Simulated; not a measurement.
# SnC5: a trial structure relaxed, part 3 of 4

Aim: relax a trial structure of SnC5 and see where it ends.

DFT PBE, scalar-relativistic, plane waves, PAW. Earlier steps stand in the parts before.

### 4 Coarse relaxation, continued

The end of the coarse run is made exact in the group found at a tolerance of 0.06 Å and reduced to its primitive cell.

The input, input.yaml:

```yaml
crystal:
  lattice:
    - [1.6882771092, -4.4892119468, 0.0]
    - [1.6882771092, 4.4892119468, 0.0]
    - [0.0, 0.0, 3.3832162144]
  atoms:
    - { symbol: Sn, position: [0.0, 0.0, 0.0] }
    - { symbol: C, position: [0.251700273, 0.748299727, 0.0] }
    - { symbol: C, position: [0.748299727, 0.251700273, 0.0] }
    - { symbol: C, position: [0.5, 0.5, 0.5] }
    - { symbol: C, position: [0.7204153857, 0.2795846143, 0.5] }
    - { symbol: C, position: [0.2795846143, 0.7204153857, 0.5] }
basis:
  ecutwfc: 420
kpoints:
  mp_grid: { grid: [6, 6, 6] }
hamiltonian:
  xc: pbe
scf:
  occupations: { method: gaussian, width: 0.1 }
  lower_state_search: "off"
output:
  forces: true
  stress: true
  eigenvalues: true
relax:
  adjacent_minimum: "off"
  f_tol: 0.04
  max_steps: 70
  cell: { stress_tol: 0.4 }
```

On the command line:

```
> dft run input.yaml --threads 1 --pin off --max-ram 2560MiB --backend cpu --events-out ev --progress --plain --runs-dir out
```

The program printed:

```text
Warning: RAYON_NUM_THREADS=1 ignored (pool sized by the plan → 1); use --threads N
Engine: dft, aarch64-unknown-linux-gnu
Pseudopotentials: kind: paw
Pseudopotential: Sn, paw, valence charge 14, recommended cutoff 420 eV (normal), Sn.paw
Pseudopotential: C, paw, valence charge 4, recommended cutoff 420 eV (normal), C.paw
Functional definition: PBE
  parameter kappa = 0.804
  parameter beta = 0.06672455060314922
  exchange = pbe_x(kappa = kappa, mu = beta*pi^2/3)
  correlation = pbe_c(beta = beta)
Crystal: 6 atoms, lattice volume = 51.283 Å³
Basis set: ecut = 420 eV, 989 PW (Γ), exchange–correlation on 72×72×48 points (8 copies of the dense FFT grid, shifted against one another)
Bands: 23, of which v1, the nominal top of the filled ones, is band 17 counted from 1 (16 counted from 0)
Symmetry: 8 space group operations
Space group: Cmmm (ITA 65), of the structure as read, at distance tolerance 3.7e-5 Å
k-points: 52 of 216
Non-local potential: Sn, projectors of the file, l = 0: 2, l = 1: 2, l = 2: 2, l = 3: 2
Non-local potential: C, projectors of the file, l = 0: 2, l = 1: 2, l = 2: 1
PAW form: soft (Blöchl's): semilocal exchange-correlation on the pseudo side does not see the compensation charge
PAW one-centre angular grid: Sn, 590 points (default); XC on 64 Gauss nodes
PAW one-centre angular grid: C, 110 points (default); XC on 64 Gauss nodes
Initial density: superposition of atomic densities (neutral atoms: chi_scale 0, normalization atom), corrected by the library's trained network
Initial wavefunctions: pseudopotential atomic-orbital guess
Functional: x = pbe(κ = 0.804, μ = 0.2195149727645171), c = pbe(β = 0.06672455060314922)
SCF iter   1: F=—  HF=-7265.137988 eV  |F-HF|=—  |Δ(HF+E_count)|=         —  Δρ=1.41e-2  dr2=1.72e-1  ethr=1.77e-3  ⟨swp⟩=5.5  Hψ=5578  notcnv=0  defer=3
preconditioner: auto → Kerker (q_TF=auto, 2.548 Å⁻¹)  [metal: Δε(μ)=0.017 eV  Ē_g=15.490 eV  σ=0.100 eV  W_gap=0.10  n_scr=12 (ndim 8)  ℏωp=30.2 eV  f_vac=0.000  D(μ)=2.63/eV (n_scr^D=26)]
SCF iter   2: F=—  HF=-7265.119479 eV  |F-HF|=—  |Δ(HF+E_count)|=   1.85e-2  Δρ=7.51e-3  dr2=5.11e-2  ethr=5.07e-4  ⟨swp⟩=1.0  Hψ=1612  notcnv=0  defer=5
SCF iter   3: F=—  HF=-7265.112257 eV  |F-HF|=—  |Δ(HF+E_count)|=   7.22e-3  Δρ=1.31e-3  dr2=6.12e-4  ethr=1.50e-4  ⟨swp⟩=1.8  Hψ=1227  notcnv=0  defer=5
SCF iter   4: F=—  HF=-7265.112173 eV  |F-HF|=—  |Δ(HF+E_count)|=   8.40e-5  Δρ=3.62e-4  dr2=1.34e-4  ethr=1.80e-6  ⟨swp⟩=2.1  Hψ=1917  notcnv=0  defer=5
SCF iter   5: F=—  HF=-7265.112146 eV  |F-HF|=—  |Δ(HF+E_count)|=   2.78e-5  Δρ=1.39e-4  dr2=7.18e-6  ethr=3.95e-7  ⟨swp⟩=2.5  Hψ=2018  notcnv=0  defer=5
SCF iter   6: F=—  HF=-7265.112136 eV  |F-HF|=—  |Δ(HF+E_count)|=   9.38e-6  Δρ=4.48e-5  dr2=8.50e-7  ethr=2.11e-8  ⟨swp⟩=1.2  Hψ=1195  notcnv=0  defer=9
SCF iter   7: F=-7265.112136 eV  HF=-7265.112136 eV  |F-HF|=5.49e-9  |Δ(HF+E_count)|=   1.70e-7  Δρ=5.09e-6  dr2=1.37e-8  ethr=2.94e-10  ⟨swp⟩=7.7  Hψ=5799  notcnv=0
SCF 1 converged in 7 iterations: F = -7265.112136 eV  dr2 = 1.37e-8
relax step   1: F+E_penalty+E_count = -7265.11213602 eV  Δ(F+E_penalty+E_count) = +0.000e0 eV  max|allowed force component| = 8.177e-1 eV/Å  Δτ_max = 0.0000 Å  P = -0.326 GPa  Ω = 51.283 Å³  (7 SCF iters, dr2 threshold 1.00e-7 eV, accepted)
[... from here on, the SCF cycles and remarks between the steps are left out ...]
relax step   2: F+E_penalty+E_count = -7265.19013412 eV  Δ(F+E_penalty+E_count) = -7.800e-2 eV  max|allowed force component| = 4.031e-1 eV/Å  Δτ_max = 0.0302 Å  P = -0.462 GPa  Ω = 51.440 Å³  energy of the carried Pulay correction = -5.829e-4 eV  (6 SCF iters, dr2 threshold 6.00e-7 eV, accepted)
relax step   3: F+E_penalty+E_count = -7265.21453626 eV  Δ(F+E_penalty+E_count) = -2.440e-2 eV  max|allowed force component| = 6.708e-1 eV/Å  Δτ_max = 0.0768 Å  P = +0.704 GPa  Ω = 51.487 Å³  energy of the carried Pulay correction = -7.591e-4 eV  (6 SCF iters, dr2 threshold 6.00e-7 eV, accepted)
relax step   4: F+E_penalty+E_count = -7265.32114047 eV  Δ(F+E_penalty+E_count) = -1.066e-1 eV  max|allowed force component| = 1.755e-1 eV/Å  Δτ_max = 0.0331 Å  P = -1.093 GPa  Ω = 51.464 Å³  energy of the carried Pulay correction = -6.734e-4 eV  (6 SCF iters, dr2 threshold 6.00e-7 eV, accepted)
relax step   5: F+E_penalty+E_count = -7265.36000962 eV  Δ(F+E_penalty+E_count) = -3.887e-2 eV  max|allowed force component| = 3.499e-1 eV/Å  Δτ_max = 0.0070 Å  P = -3.802 GPa  Ω = 51.763 Å³  energy of the carried Pulay correction = -1.776e-3 eV  (6 SCF iters, dr2 threshold 6.00e-7 eV, accepted)
relax step   6: F+E_penalty+E_count = -7265.40118712 eV  Δ(F+E_penalty+E_count) = -4.118e-2 eV  max|allowed force component| = 5.456e-1 eV/Å  Δτ_max = 0.0153 Å  P = -0.878 GPa  Ω = 50.780 Å³  energy of the carried Pulay correction = +1.880e-3 eV  (6 SCF iters, dr2 threshold 6.00e-7 eV, accepted)
relax step   7: F+E_penalty+E_count = -7265.44136783 eV  Δ(F+E_penalty+E_count) = -4.018e-2 eV  max|allowed force component| = 9.330e-1 eV/Å  Δτ_max = 0.0589 Å  P = +4.941 GPa  Ω = 49.357 Å³  energy of the carried Pulay correction = +7.301e-3 eV  (7 SCF iters, dr2 threshold 6.00e-7 eV, accepted)
relax step   8: F+E_penalty+E_count = -7265.51707549 eV  Δ(F+E_penalty+E_count) = -7.571e-2 eV  max|allowed force component| = 7.780e-1 eV/Å  Δτ_max = 0.0482 Å  P = +4.651 GPa  Ω = 49.411 Å³  energy of the carried Pulay correction = +7.095e-3 eV  (6 SCF iters, dr2 threshold 6.00e-7 eV, accepted)
relax step   9: F+E_penalty+E_count = -7265.75192299 eV  Δ(F+E_penalty+E_count) = -2.348e-1 eV  max|allowed force component| = 1.173e0 eV/Å  Δτ_max = 0.1976 Å  P = +9.504 GPa  Ω = 49.940 Å³  energy of the carried Pulay correction = +5.061e-3 eV  (6 SCF iters, dr2 threshold 6.00e-7 eV, accepted)
relax step  10: F+E_penalty+E_count = -7265.91476219 eV  Δ(F+E_penalty+E_count) = -1.628e-1 eV  max|allowed force component| = 2.298e0 eV/Å  Δτ_max = 0.1841 Å  P = +1.996 GPa  Ω = 54.293 Å³  energy of the carried Pulay correction = -1.088e-2 eV  (7 SCF iters, dr2 threshold 6.00e-7 eV, accepted)
relax step  11: F+E_penalty+E_count = -7266.54020858 eV  Δ(F+E_penalty+E_count) = -6.254e-1 eV  max|allowed force component| = 1.168e0 eV/Å  Δτ_max = 0.0247 Å  P = -13.128 GPa  Ω = 56.469 Å³  energy of the carried Pulay correction = -1.837e-2 eV  (7 SCF iters, dr2 threshold 6.00e-7 eV, accepted)
relax step  12: F+E_penalty+E_count = -7267.57970292 eV  Δ(F+E_penalty+E_count) = -1.039e0 eV  max|allowed force component| = 1.199e0 eV/Å  Δτ_max = 0.0486 Å  P = -8.673 GPa  Ω = 55.238 Å³  energy of the carried Pulay correction = -1.417e-2 eV  (6 SCF iters, dr2 threshold 6.00e-7 eV, accepted)
relax step  13: F+E_penalty+E_count = -7268.73779244 eV  Δ(F+E_penalty+E_count) = -1.158e0 eV  max|allowed force component| = 1.331e0 eV/Å  Δτ_max = 0.0364 Å  P = -4.348 GPa  Ω = 54.041 Å³  energy of the carried Pulay correction = -9.993e-3 eV  (6 SCF iters, dr2 threshold 6.00e-7 eV, accepted)
relax step  14: F+E_penalty+E_count = -7269.76601174 eV  Δ(F+E_penalty+E_count) = -1.028e0 eV  max|allowed force component| = 1.050e-1 eV/Å  Δτ_max = 0.0392 Å  P = +5.426 GPa  Ω = 51.895 Å³  energy of the carried Pulay correction = -2.264e-3 eV  (7 SCF iters, dr2 threshold 6.00e-7 eV, accepted)
relax step  15: F+E_penalty+E_count = -7270.25637040 eV  Δ(F+E_penalty+E_count) = -4.904e-1 eV  max|allowed force component| = 3.157e-1 eV/Å  Δτ_max = 0.0023 Å  P = +9.022 GPa  Ω = 51.961 Å³  energy of the carried Pulay correction = -2.505e-3 eV  (6 SCF iters, dr2 threshold 6.00e-7 eV, accepted)
relax step  16: F+E_penalty+E_count = -7270.54834947 eV  Δ(F+E_penalty+E_count) = -2.920e-1 eV  max|allowed force component| = 4.079e-1 eV/Å  Δτ_max = 0.0201 Å  P = +3.319 GPa  Ω = 53.221 Å³  energy of the carried Pulay correction = -7.077e-3 eV  (6 SCF iters, dr2 threshold 6.00e-7 eV, accepted)
relax step  17: F+E_penalty+E_count = -7270.66913149 eV  Δ(F+E_penalty+E_count) = -1.208e-1 eV  max|allowed force component| = 1.017e-1 eV/Å  Δτ_max = 0.0348 Å  P = +0.067 GPa  Ω = 53.905 Å³  energy of the carried Pulay correction = -9.511e-3 eV  (6 SCF iters, dr2 threshold 6.00e-7 eV, accepted)
relax step  18: F+E_penalty+E_count = -7270.66903792 eV  Δ(F+E_penalty+E_count) = +9.357e-5 eV  max|allowed force component| = 1.223e-1 eV/Å  Δτ_max = 0.0071 Å  P = +0.328 GPa  Ω = 53.995 Å³  energy of the carried Pulay correction = -9.831e-3 eV  (4 SCF iters, dr2 threshold 6.00e-7 eV, accepted)
relax step  19: F+E_penalty+E_count = -7270.66968388 eV  Δ(F+E_penalty+E_count) = -6.460e-4 eV  max|allowed force component| = 4.643e-3 eV/Å  Δτ_max = 0.0041 Å  P = -0.046 GPa  Ω = 54.002 Å³  energy of the carried Pulay correction = -9.855e-3 eV  (4 SCF iters, dr2 threshold 6.00e-7 eV, accepted)
relax step  20: F+E_penalty+E_count = -7271.41099201 eV  Δ(F+E_penalty+E_count) = -7.413e-1 eV  max|allowed force component| = 9.088e-2 eV/Å  Δτ_max = 0.0000 Å  P = +8.992 GPa  Ω = 54.002 Å³  stress off target by 2.57e1 GPa  SCF on the basis re-selected at this cell (its energy is not comparable with the rows above)  (7 SCF iters)
relax step  21: F+E_penalty+E_count = -7271.66768037 eV  Δ(F+E_penalty+E_count) = -2.567e-1 eV  max|allowed force component| = 1.923e-2 eV/Å  Δτ_max = 0.0105 Å  P = +6.911 GPa  Ω = 55.451 Å³  energy of the carried Pulay correction = -5.222e-3 eV  (6 SCF iters, dr2 threshold 6.00e-7 eV, accepted)
relax step  22: F+E_penalty+E_count = -7271.86280378 eV  Δ(F+E_penalty+E_count) = -1.951e-1 eV  max|allowed force component| = 4.824e-2 eV/Å  Δτ_max = 0.0069 Å  P = +4.672 GPa  Ω = 57.037 Å³  energy of the carried Pulay correction = -1.192e-2 eV  (7 SCF iters, dr2 threshold 6.00e-7 eV, accepted)
relax step  23: F+E_penalty+E_count = -7272.01536826 eV  Δ(F+E_penalty+E_count) = -1.526e-1 eV  max|allowed force component| = 1.559e-1 eV/Å  Δτ_max = 0.0115 Å  P = +3.485 GPa  Ω = 58.427 Å³  energy of the carried Pulay correction = -1.887e-2 eV  (6 SCF iters, dr2 threshold 6.00e-7 eV, accepted)
relax step  24: F+E_penalty+E_count = -7272.12198709 eV  Δ(F+E_penalty+E_count) = -1.066e-1 eV  max|allowed force component| = 1.434e-1 eV/Å  Δτ_max = 0.0313 Å  P = +2.585 GPa  Ω = 59.428 Å³  energy of the carried Pulay correction = -2.470e-2 eV  (7 SCF iters, dr2 threshold 6.00e-7 eV, accepted)
relax step  25: F+E_penalty+E_count = -7272.16850921 eV  Δ(F+E_penalty+E_count) = -4.652e-2 eV  max|allowed force component| = 1.584e-1 eV/Å  Δτ_max = 0.0014 Å  P = +0.828 GPa  Ω = 61.136 Å³  energy of the carried Pulay correction = -3.556e-2 eV  (6 SCF iters, dr2 threshold 6.00e-7 eV, accepted)
relax step  26: F+E_penalty+E_count = -7272.17076163 eV  Δ(F+E_penalty+E_count) = -2.252e-3 eV  max|allowed force component| = 5.335e-2 eV/Å  Δτ_max = 0.0081 Å  P = +0.095 GPa  Ω = 62.132 Å³  energy of the carried Pulay correction = -4.243e-2 eV  (6 SCF iters, dr2 threshold 6.00e-7 eV, accepted)
relax step  27: F+E_penalty+E_count = -7272.17087852 eV  Δ(F+E_penalty+E_count) = -1.169e-4 eV  max|allowed force component| = 1.550e-2 eV/Å  Δτ_max = 0.0042 Å  P = -0.070 GPa  Ω = 62.136 Å³  energy of the carried Pulay correction = -4.247e-2 eV  (4 SCF iters, dr2 threshold 1.78e-7 eV, accepted)
relax step  28: F+E_penalty+E_count = -7272.31389766 eV  Δ(F+E_penalty+E_count) = -1.430e-1 eV  max|allowed force component| = 2.719e-2 eV/Å  Δτ_max = 0.0000 Å  P = +1.313 GPa  Ω = 62.136 Å³  stress off target by 4.42e0 GPa  SCF on the basis re-selected at this cell (its energy is not comparable with the rows above)  (6 SCF iters)
relax step  29: F+E_penalty+E_count = -7272.34155791 eV  Δ(F+E_penalty+E_count) = -2.766e-2 eV  max|allowed force component| = 3.802e-3 eV/Å  Δτ_max = 0.0020 Å  P = +1.161 GPa  Ω = 63.437 Å³  energy of the carried Pulay correction = -4.427e-3 eV  (6 SCF iters, dr2 threshold 6.00e-7 eV, accepted)
relax step  30: F+E_penalty+E_count = -7272.34400786 eV  Δ(F+E_penalty+E_count) = -2.450e-3 eV  max|allowed force component| = 1.792e-1 eV/Å  Δτ_max = 0.0066 Å  P = -1.350 GPa  Ω = 65.506 Å³  energy of the carried Pulay correction = -1.226e-2 eV  (7 SCF iters, dr2 threshold 6.00e-7 eV, accepted)
relax step  31: F+E_penalty+E_count = -7272.34826265 eV  Δ(F+E_penalty+E_count) = -4.255e-3 eV  max|allowed force component| = 4.553e-2 eV/Å  Δτ_max = 0.0053 Å  P = +0.022 GPa  Ω = 65.450 Å³  energy of the carried Pulay correction = -1.216e-2 eV  (5 SCF iters, dr2 threshold 6.00e-7 eV, accepted)
relax step  32: F+E_penalty+E_count = -7272.34835165 eV  Δ(F+E_penalty+E_count) = -8.901e-5 eV  max|allowed force component| = 3.667e-2 eV/Å  Δτ_max = 0.0051 Å  P = +0.142 GPa  Ω = 65.415 Å³  energy of the carried Pulay correction = -1.207e-2 eV  (5 SCF iters, dr2 threshold 1.30e-7 eV, accepted)
relax step  33: F+E_penalty+E_count = -7272.36512010 eV  Δ(F+E_penalty+E_count) = -1.677e-2 eV  max|allowed force component| = 3.697e-2 eV/Å  Δτ_max = 0.0000 Å  P = +0.234 GPa  Ω = 65.415 Å³  stress off target by 4.62e-1 GPa  SCF on the basis re-selected at this cell (its energy is not comparable with the rows above)  (5 SCF iters)
relax step  34: F+E_penalty+E_count = -7272.36480233 eV  Δ(F+E_penalty+E_count) = +3.178e-4 eV  max|allowed force component| = 1.863e-3 eV/Å  Δτ_max = 0.0018 Å  P = +0.030 GPa  Ω = 65.822 Å³  energy of the carried Pulay correction = -1.114e-3 eV  (5 SCF iters, dr2 threshold 5.34e-7 eV, accepted)
relax step  35: F+E_penalty+E_count = -7272.36595284 eV  Δ(F+E_penalty+E_count) = -1.151e-3 eV  max|allowed force component| = 1.507e-3 eV/Å  Δτ_max = 0.0000 Å  P = +0.032 GPa  Ω = 65.822 Å³  stress off target by 1.62e-1 GPa  SCF on the basis re-selected at this cell (its energy is not comparable with the rows above)  (4 SCF iters)
basis re-selected at this cell: Δ(F+E_penalty+E_count) = -1.151e-3 eV, ΔP = +0.002 GPa vs the last step (what re-selecting the basis moved, of the pressure what is left beyond the Pulay correction that the steps carried, after the strain that the cell walked since its last selection, with what the two solves' SCF thresholds leave and, on support functions, any second-order correction that the steps lacked; it is no measure of the basis error at this ecutwfc). This SCF's stress stands 1.62e-1 GPa from its target on what of the cell is left free (relax.cell.stress_tol is 4.00e-1 GPa) and its largest allowed force component is 1.51e-3 eV/Å (relax.f_tol is 4.00e-2 eV/Å): within both
SCF converged after 4 iterations
Free energy (F): -7272.365953 eV
Harris-Foulkes:  -7272.365953 eV  (|F-HF|=3.63e-10)
Internal energy: -7272.355317 eV  (E = F + TS)
E sigma→0 (E₀):  -7272.360635 eV
Entropy (-TS):   -0.010636 eV (-1.773 meV/atom)
Fermi energy:    9.390505 eV
--- Per-component energies (eV) ---
  E_band       = -87.837163
  E_kinetic    = 629.788101
  E_local      = -1457.487585  (includes V_loc(G=0)·N_el)
  E_nonlocal   = 104.104661
  E_hartree    = 708.143495
  E_xc         = -618.726938
  E_vxc        = -388.652298  (∫ρ·V_xc dr)
  E_paw        = -4634.343949  (= ΣΔE_a)
  E_vpaw       = -391.877722  (= ΣTr[D̂ρ^β])
  E_aug_tail   = 0.000035  (compensation charges beyond the density's cutoff)
  E_ewald      = -2003.833137
  E_smearing   = -0.010636  (= −TS)
  E_closure    = -0.000000  (closes the sum)
  Σ components = -7272.365953   (vs F -7272.365953, Δ=0.00e0)
--- Forces (eV/Å), atoms counted from 1 ---
  atom   1  Sn    -0.00000000     0.00000000     0.00000000
  atom   2  C      0.00000000     0.00128804    -0.00000000
  atom   3  C     -0.00000000    -0.00128804     0.00000000
  atom   4  C      0.00000000     0.00000000     0.00000000
  atom   5  C     -0.00000000    -0.00150748     0.00000000
  atom   6  C      0.00000000     0.00150748     0.00000000
  max |Σ_I F_I| component: 6.94e-18 eV/Å
--- Stress (GPa, compression-positive) ---
        0.161713      -0.000000      -0.000000
       -0.000000      -0.004791       0.000000
       -0.000000       0.000000      -0.060940
  P = ⅓ Tr σ = 0.0320 GPa (0.320 kbar)
--- Band table (eV; the first three rows and the last of 52) ---
  k-point 0: bands = ["-13.2386", "-12.4332", "-12.3281", "-12.1618", "-12.0431", "-8.8564", "-7.2834", "-3.4557", "-0.6615", "0.0753", "2.9795", "3.2785", "3.6008", "4.1423", "5.8945", "7.3166", "9.6851", "11.9215", "12.3570", "14.8883", "15.7936", "16.2153", "16.3845"]
  k-point 1: bands = ["-12.9027", "-12.4100", "-12.3102", "-12.3058", "-12.1918", "-8.4091", "-6.8560", "-3.1213", "-0.3684", "0.5761", "1.9655", "2.5923", "3.5415", "3.7632", "5.9200", "7.9208", "9.0544", "10.7609", "12.5679", "13.9336", "16.0629", "16.4343", "16.8421"]
  k-point 2: bands = ["-12.5829", "-12.4758", "-12.3696", "-12.2743", "-12.2076", "-7.1255", "-5.6042", "-2.6972", "-0.9096", "-0.5283", "1.1136", "2.1543", "5.0044", "5.2014", "5.5344", "6.5942", "9.5077", "9.5543", "11.1270", "12.4320", "13.4505", "15.2237", "15.8656"]
  k-point 51: bands = ["-12.7167", "-12.6142", "-12.3458", "-12.2541", "-11.8527", "-5.5670", "-4.3030", "-3.4786", "-3.3664", "-0.5795", "1.5116", "2.8368", "5.2996", "5.3283", "6.1530", "7.1377", "7.9565", "9.5004", "10.7317", "12.2770", "12.8718", "14.0417", "16.8130"]
--- Relaxed structure (31 steps of the walk, 31 accepted, 4 SCFs on fresh bases) ---
  F+E_penalty+E_count = -7272.36595284 eV   max|allowed force component| = 1.507e-3 eV/Å   (the final SCF, on the basis selected at the relaxed cell)
  cell:  # Å, volume = 65.8217 Å³
    - [2.9932394061562944, -4.29248429022094, -4.967681105208156e-17]
    - [2.9932394061562944, 4.29248429022094, -4.96768110520816e-17]
    - [-9.95496484050105e-17, -1.2698578193864222e-32, 2.561469234963305]
  atoms:
    - { symbol: Sn, position: [-4.6289954418655156e-20, 4.628995441865548e-20, 3.1112880209549604e-35] }
    - { symbol: C, position: [0.25817665337058815, 0.7418233466294119, -3.0814879110195774e-33] }
    - { symbol: C, position: [0.7418233466294119, 0.25817665337058815, -3.0814879110195774e-33] }
    - { symbol: C, position: [0.5, 0.5, 0.5] }
    - { symbol: C, position: [0.6634530713077523, 0.33654692869224767, 0.5] }
    - { symbol: C, position: [0.33654692869224767, 0.6634530713077523, 0.5] }
```

It took 4.7 min on 1 thread of Arm Neoverse N1, shared host; peak memory 0.37 GiB.

Relaxation path:

| step | energy from step 1 (eV/cell) | largest force component (eV/Å) | pressure (GPa) | volume (Å³) |
| --- | --- | --- | --- | --- |
| 1 | 0.0000 | 0.8177 | -0.33 | 51.28 |
| 2 | -0.0780 | 0.4031 | -0.46 | 51.44 |
| 3 | -0.1024 | 0.6708 | 0.70 | 51.49 |
| 4 | -0.2090 | 0.1755 | -1.09 | 51.46 |
| 5 | -0.2479 | 0.3499 | -3.80 | 51.76 |
| 6 | -0.2891 | 0.5455 | -0.88 | 50.78 |
| 7 | -0.3292 | 0.9330 | 4.94 | 49.36 |
| 8 | -0.4049 | 0.7780 | 4.65 | 49.41 |
| 9 | -0.6398 | 1.1727 | 9.50 | 49.94 |
| 10 | -0.8026 | 2.2976 | 2.00 | 54.29 |
| 11 | -1.4281 | 1.1681 | -13.13 | 56.47 |
| 12 | -2.4676 | 1.1991 | -8.67 | 55.24 |
| 13 | -3.6257 | 1.3312 | -4.35 | 54.04 |
| 14 | -4.6539 | 0.1050 | 5.43 | 51.90 |
| 15 | -5.1442 | 0.3157 | 9.02 | 51.96 |
| 16 | -5.4362 | 0.4079 | 3.32 | 53.22 |
| 17 | -5.5570 | 0.1017 | 0.07 | 53.91 |
| 18 | -5.5569 | 0.1223 | 0.33 | 54.00 |
| 19 | -5.5575 | 0.0046 | -0.05 | 54.00 |
| 20 | -6.2989 | 0.0909 | 8.99 | 54.00 |
| 21 | -6.5555 | 0.0192 | 6.91 | 55.45 |
| 22 | -6.7507 | 0.0482 | 4.67 | 57.04 |
| 23 | -6.9032 | 0.1559 | 3.49 | 58.43 |
| 24 | -7.0099 | 0.1434 | 2.58 | 59.43 |
| 25 | -7.0564 | 0.1584 | 0.83 | 61.14 |
| 26 | -7.0586 | 0.0534 | 0.10 | 62.13 |
| 27 | -7.0587 | 0.0155 | -0.07 | 62.14 |
| 28 | -7.2018 | 0.0272 | 1.31 | 62.14 |
| 29 | -7.2294 | 0.0038 | 1.16 | 63.44 |
| 30 | -7.2319 | 0.1792 | -1.35 | 65.51 |
| 31 | -7.2361 | 0.0455 | 0.02 | 65.45 |
| 32 | -7.2362 | 0.0367 | 0.14 | 65.42 |
| 33 | -7.2530 | 0.0370 | 0.23 | 65.42 |
| 34 | -7.2527 | 0.0019 | 0.03 | 65.82 |
| 35 | -7.2538 | 0.0015 | 0.03 | 65.82 |

Step 1 is the start. Steps 20, 28, 33, 35 each repeat the geometry before them on a plane-wave basis chosen anew, so the energy can jump there without any move.

Lengths and angles in the start's conventional setting:

|  | before | after | change |
| --- | --- | --- | --- |
| a (Å) | 3.377 | 5.986 | +77.3 % |
| b (Å) | 8.978 | 8.585 | -4.4 % |
| c (Å) | 3.383 | 2.561 | -24.3 % |
| volume (Å³/atom) | 8.55 | 10.97 | +28.3 % |
| shortest distance (Å) | 1.689 | 1.403 | -16.9 % |
| space group (0.01 Å) | Cmmm | Cmmm | same |

The end holds layers, chains or molecules that no bond joins, and this functional has no dispersion term, so the space between them comes out too large.

The run keeps the 8 symmetry operations of the start, so it could not have lowered the symmetry.

(Continued in part 4 of 4.)
